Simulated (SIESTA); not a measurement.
HfCo under changes of volume

One of the cells (16.154 Å³/atom); the others are scaled copies at fixed shape and fractional positions:

```
Hf Co
1.0
     3.18495    0.00000    0.00000
     0.00000    3.18495    0.00000
     0.00000    0.00000    3.18495
Hf Co
1 1
Direct
  0.50000 0.50000 0.50000
  0.00000 0.00000 0.00000
```

```yaml
Program: SIESTA 5.4.2
Functional: PBE
Potentials_or_basis: PseudoDojo 0.4 standard (PBE files)
Basis: DZP (energy shift 0.002 Ry)
Grid_cutoff: 800 Ry
Energy_shift: 0.002 Ry
k_mesh: 8 × 8 × 8
Occupations: fermi-dirac, width 0.05 eV
Spin: collinear spin, ferromagnetic start
Starting_moments: "[0.0, 2.0] μB"
```

| volume (Å³/atom) | energy over the lowest point (meV/atom) | pressure (GPa) | moment (μB per cell) |
| --- | --- | --- | --- |
| 14.887 | 37.47 | 12.3 | 0.89 |
| 15.204 | 16.98 | 8.3 | 0.90 |
| 15.520 | ? | ? | ? |
| 16.154 | 0.00 | -2.2 | 0.93 |
| 16.471 | 7.08 | -5.0 | 0.93 |
| 16.787 | 19.49 | -7.6 | 0.93 |

Q: What does the run at 15.520 Å³/atom give?

A: Energy over the lowest point 4.27 meV/atom; pressure 4.6 GPa; moment 0.91 μB per cell.

Worked out: A Birch-Murnaghan fit of order 3 (a polynomial in V^(-2/3)) to the other rows has its minimum at 15.94 Å³/atom with B0 = V·E''(V) = 161 GPa and B' = 3.7. It gives 4.39 meV/atom at 15.520 Å³/atom, against the run's 4.27, and -dE/dV = 4.5 GPa, against 4.6. 

Energies are extrapolated to zero smearing.

Caveats: semicore shells carry a single zeta, which can move pressures by several GPa and volumes by a few percent; the basis of atomic orbitals isn't converged, which shifts pressures, moduli and gaps.

Cost: 6 timed runs behind this (PBE single point; inputs of 2 atoms) needed 3.6 to 4 min of wall time each (median 3.9 min), on one thread of Arm Neoverse V1. Launch command of the longest: `siesta HfCo.fdf > HfCo.out 2>&1`. The hosts were shared with other jobs.
